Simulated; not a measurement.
# The cluster B₇N₇: reading failed and doubtful runs

3 inputs were typed for the cluster B₇N₇. Each is run as it stands; the log then has to tell whether the result can be used.

Program: an electronic-structure code, Gaussian basis. Level of theory: the settings change from run to run. These are calculated values, not measurements.

1 further run of the same task is left out (it didn't finish).

### Step 1. The geometry

An earlier PBE-D4/def2-SVP relaxation fixed the geometry.

14 atoms, charge 0, spin multiplicity 1.

Atoms are counted from 1 here; the program's logs count them from 0.

Bond lengths: B1–N8 1.329 Å, B1–N13 1.329 Å, B2–N10 1.329 Å, B2–N11 1.329 Å, B3–N9 1.329 Å, B3–N10 1.329 Å, B4–N11 1.329 Å, B4–N13 1.329 Å, B5–N8 1.329 Å, B5–N14 1.329 Å, B6–N12 1.329 Å, B6–N14 1.329 Å, B7–N9 1.329 Å, B7–N12 1.329 Å. Angles: N8–B1–N13 177.4°, N10–B2–N11 177.4°, N9–B3–N10 177.4°, N11–B4–N13 177.4°, N8–B5–N14 177.4°, N12–B6–N14 177.4°, N9–B7–N12 177.4°, B1–N8–B5 131.3°, B3–N9–B7 131.2°, B2–N10–B3 131.3°, B2–N11–B4 131.1°, B6–N12–B7 131.1°, B1–N13–B4 131.2°, B5–N14–B6 131.2°.

As a file:

```csv
atom,x (Å),y (Å),z (Å)
B1,2.78367,-0.16970,-0.03201
B2,-0.78412,-2.67334,-0.12879
B3,-2.58114,-1.05347,-0.03166
B4,1.60346,-2.28023,-0.12896
B5,1.86758,2.06815,0.08901
B6,-0.45459,2.74902,0.14307
B7,-2.43485,1.35957,0.08934
N8,2.83302,1.15660,0.03456
N9,-3.05595,0.18598,0.03494
N10,-2.04984,-2.26974,-0.09767
N11,0.49889,-3.01868,-0.15700
N12,-1.76071,2.50368,0.14179
N13,2.67328,-1.49244,-0.09802
N14,0.86131,2.93461,0.14140
```

### Step 2. Input 1

Input file in.yaml:

```yaml
crystal:
  periodic: [false, false, false]
  atoms:
    - {symbol: B, position_ang: [2.783672, -0.169704, -0.032009]}
    - {symbol: B, position_ang: [-0.784122, -2.673339, -0.128786]}
    - {symbol: B, position_ang: [-2.581138, -1.053473, -0.031655]}
    - {symbol: B, position_ang: [1.603457, -2.280232, -0.128957]}
    - {symbol: B, position_ang: [1.867580, 2.068153, 0.089015]}
    - {symbol: B, position_ang: [-0.454589, 2.749018, 0.143068]}
    - {symbol: B, position_ang: [-2.434854, 1.359574, 0.089338]}
    - {symbol: N, position_ang: [2.833018, 1.156603, 0.034557]}
    - {symbol: N, position_ang: [-3.055946, 0.185976, 0.034939]}
    - {symbol: N, position_ang: [-2.049844, -2.269743, -0.097674]}
    - {symbol: N, position_ang: [0.498889, -3.018684, -0.156998]}
    - {symbol: N, position_ang: [-1.760714, 2.503678, 0.141786]}
    - {symbol: N, position_ang: [2.673280, -1.492436, -0.098020]}
    - {symbol: N, position_ang: [0.861311, 2.934609, 0.141397]}
basis:
  gaussian: {orbitals: def2-mTZVPP}
total_charge: 1
magnetization: {spin_polarized: true, initial_magnetization: 1}
hamiltonian: {xc: {name: wB97X-V}}
scf: {omitted_lower_state_checks: [starts]}
```

The run is started by

```
$ dft run in.yaml --threads 4 --pin off --events-out ev --progress --plain --max-ram 6963MiB
```

Standard output:

```text
Functional definition: wB97X-V
  name "wB97X-V"
  cite "Mardirossian & Head-Gordon, Phys. Chem. Chem. Phys. 16, 9904 (2014) doi:10.1039/C3CP54374A"
  cite "Becke, J. Chem. Phys. 107, 8554 (1997) doi:10.1063/1.475007"
  cite "Vydrov & Van Voorhis, J. Chem. Phys. 133, 244103 (2010) doi:10.1063/1.3521275"
  parameter omega = 0.3/bohr
  parameter cx = 0.167
  parameter cx1 = 0.603
  parameter cx2 = 1.194
  parameter css0 = 0.556
  parameter css1 = -0.257
  parameter cos0 = 1.219
  parameter cos1 = -1.850
  parameter b = 6.0
  parameter c = 0.01
  exchange = spin_sum(e_x_unif_sr(omega)*poly(b97_u_x, 1 - cx, cx1, cx2)) + cx*exact_x_sr(omega) + exact_x_lr(omega)
  correlation = spin_sum(e_c_pw_same_spin*poly(b97_u_same, css0, css1))
      + integral(e_c_pw_opposite_spin*poly(b97_u_opposite, cos0, cos1)) + vv10(b, c)
these checks for a lower state are left out or cut short: starts
2296 factors; their error is unknown
609 factors; integrals over basis functions are off by at most 1.5e-5 eV
mean field evaluation 1: about -15139.4613 eV, gradient 8.2e1 eV
mean field evaluation 2: about -15142.6809 eV, gradient 7.6e1 eV
mean field evaluation 4: about -15164.1048 eV, gradient 2.8e0 eV
mean field evaluation 8: about -15164.1671 eV, gradient 3.7e-1 eV
mean field evaluation 16: about -15164.1878 eV, gradient 7.0e-3 eV
mean field evaluation 32: about -15164.1878 eV, gradient 4.9e-5 eV
Error: SIGTERM received: run cancelled behind 54 evaluations of the mean field
```

It took 8.1 min on 4 threads of Intel Xeon Platinum 8488C, shared host.

Diagnosis: The clock ran out, after 54 evaluations of the mean field. It gives no final result. The size of the job: 14 atoms, 301 basis functions. Remedy: restart with a longer limit. The input also asks for charge 1 and multiplicity 2, not those of the species named; set them back first.

### Step 3. Input 2

Input file in.yaml:

```yaml
crystal:
  periodic: [false, false, false]
  atoms:
    - {symbol: B, position_ang: [2.783672, -0.169704, -0.032009]}
    - {symbol: B, position_ang: [-0.784122, -2.673339, -0.128786]}
    - {symbol: B, position_ang: [-2.581138, -1.053473, -0.031655]}
    - {symbol: B, position_ang: [1.603457, -2.280232, -0.128957]}
    - {symbol: B, position_ang: [1.867580, 2.068153, 0.089015]}
    - {symbol: B, position_ang: [-0.454589, 2.749018, 0.143068]}
    - {symbol: B, position_ang: [-2.434854, 1.359574, 0.089338]}
    - {symbol: N, position_ang: [2.833018, 1.156603, 0.034557]}
    - {symbol: N, position_ang: [-3.055946, 0.185976, 0.034939]}
    - {symbol: N, position_ang: [-2.049844, -2.269743, -0.097674]}
    - {symbol: N, position_ang: [0.498889, -3.018684, -0.156998]}
    - {symbol: N, position_ang: [-1.760714, 2.503678, 0.141786]}
    - {symbol: N, position_ang: [2.673280, -1.492436, -0.098020]}
    - {symbol: N, position_ang: [0.861311, 2.934609, 0.141397]}
basis:
  gaussian: {orbitals: def2-TZVPP, fitting: {mean_field: def2-universal-jkfit}}
total_charge: 1
magnetization: {spin_polarized: true, initial_magnetization: 1}
hamiltonian: {xc: {name: wB97X}}
scf: {omitted_lower_state_checks: [starts]}
output: {forces: true}
```

Launched as before.

Standard output:

```text
Functional definition: wB97X
  name "wB97X"
  cite "Chai & Head-Gordon, J. Chem. Phys. 128, 084106 (2008) doi:10.1063/1.2834918"
  cite "Becke, J. Chem. Phys. 107, 8554 (1997) doi:10.1063/1.475007"
  parameter omega = 0.3/bohr
  parameter cx = 0.157706
  parameter cx1 = 0.726479
  parameter cx2 = 1.04760
  parameter cx3 = -5.70635
  parameter cx4 = 13.2794
  parameter css1 = -4.33879
  parameter css2 = 18.2308
  parameter css3 = -31.7430
  parameter css4 = 17.2901
  parameter cos1 = 2.37031
  parameter cos2 = -11.3995
  parameter cos3 = 6.58405
  parameter cos4 = -3.78132
  # The coefficients of nought are those of the uniform gas.
  exchange = spin_sum(e_x_unif_sr(omega)*poly(b97_u_x, 1 - cx, cx1, cx2, cx3, cx4)) + cx*exact_x_sr(omega)
      + exact_x_lr(omega)
  correlation = spin_sum(e_c_pw_same_spin*poly(b97_u_same, 1, css1, css2, css3, css4))
      + integral(e_c_pw_opposite_spin*poly(b97_u_opposite, 1, cos1, cos2, cos3, cos4))
these checks for a lower state are left out or cut short: starts
1064 factors; integrals over basis functions are off by at most 4.2e-1 eV
1064 factors; integrals over basis functions are off by at most 9.3e-6 eV
mean field evaluation 1: about -15139.5283 eV, gradient 8.4e1 eV
mean field evaluation 2: about -15143.0144 eV, gradient 7.8e1 eV
mean field evaluation 4: about -15165.0900 eV, gradient 2.8e0 eV
mean field evaluation 8: about -15165.1539 eV, gradient 2.3e-1 eV
mean field evaluation 16: about -15165.1632 eV, gradient 2.8e-3 eV
mean field evaluation 32: about -15165.1071 eV, gradient 2.3e0 eV
Error: SIGTERM received: run cancelled behind 63 evaluations of the mean field
```

It took 8.1 min on 4 threads of Intel Xeon Platinum 8488C, shared host.

Diagnosis: The run was stopped at its time limit, after 63 evaluations of the mean field. What it printed up to there is unfinished. The size of the job: 14 atoms, 434 basis functions. The cure: restart with a longer limit. The input also asks for charge 1 and multiplicity 2, not those of the species named; set them back first.

### Step 4. Input 3

Input file in.yaml:

```yaml
crystal:
  periodic: [false, false, false]
  atoms:
    - {symbol: B, position_ang: [2.783672, -0.169704, -0.032009]}
    - {symbol: B, position_ang: [-0.784122, -2.673339, -0.128786]}
    - {symbol: B, position_ang: [-2.581138, -1.053473, -0.031655]}
    - {symbol: B, position_ang: [1.603457, -2.280232, -0.128957]}
    - {symbol: B, position_ang: [1.867580, 2.068153, 0.089015]}
    - {symbol: B, position_ang: [-0.454589, 2.749018, 0.143068]}
    - {symbol: B, position_ang: [-2.434854, 1.359574, 0.089338]}
    - {symbol: N, position_ang: [2.833018, 1.156603, 0.034557]}
    - {symbol: N, position_ang: [-3.055946, 0.185976, 0.034939]}
    - {symbol: N, position_ang: [-2.049844, -2.269743, -0.097674]}
    - {symbol: N, position_ang: [0.498889, -3.018684, -0.156998]}
    - {symbol: N, position_ang: [-1.760714, 2.503678, 0.141786]}
    - {symbol: N, position_ang: [2.673280, -1.492436, -0.098020]}
    - {symbol: N, position_ang: [0.861311, 2.934609, 0.141397]}
basis:
  gaussian: {orbitals: def2-SVP}
total_charge: 1
magnetization: {spin_polarized: true, initial_magnetization: 1}
hamiltonian: {xc: {name: HF}}
correlation: {method: mp2, frozen_orbitals: {B: 0}}
output: {forces: true}
```

The command is unchanged.

Standard output:

```text
Functional definition: HF
  name "HF"
  cite "Fock, Z. Phys. 61, 126 (1930) doi:10.1007/BF01340294"
  parent pbe
  exchange = exact_x
  correlation = 0
Error: "frozen_orbitals" has no count for N
```

Wall time 0.05 s (4 threads of Intel Xeon Platinum 8488C, shared host).

What is wrong: Refused before any calculation. Frozen orbitals are typed for one element alone, and the program wants a count for each. It also asks for charge 1 and multiplicity 2, another species or state than the molecule above. Cure: leave frozen_orbitals out, or give every element a count that its core really has, and set charge and spin to those of the species named.

### Step 5. Summary

```csv
input,level,ended,cause,time
1,wB97X-V/def2-mTZVPP,timeout,the time limit,8.1 min
2,wB97X/def2-TZVPP,timeout,the time limit,8.1 min
3,MP2/def2-SVP,refused,"frozen orbitals are typed for one element alone, and the program wants a count for each",0.05 s
```

In words: 2 timeout, 1 refused. A refusal costs next to no computing time.
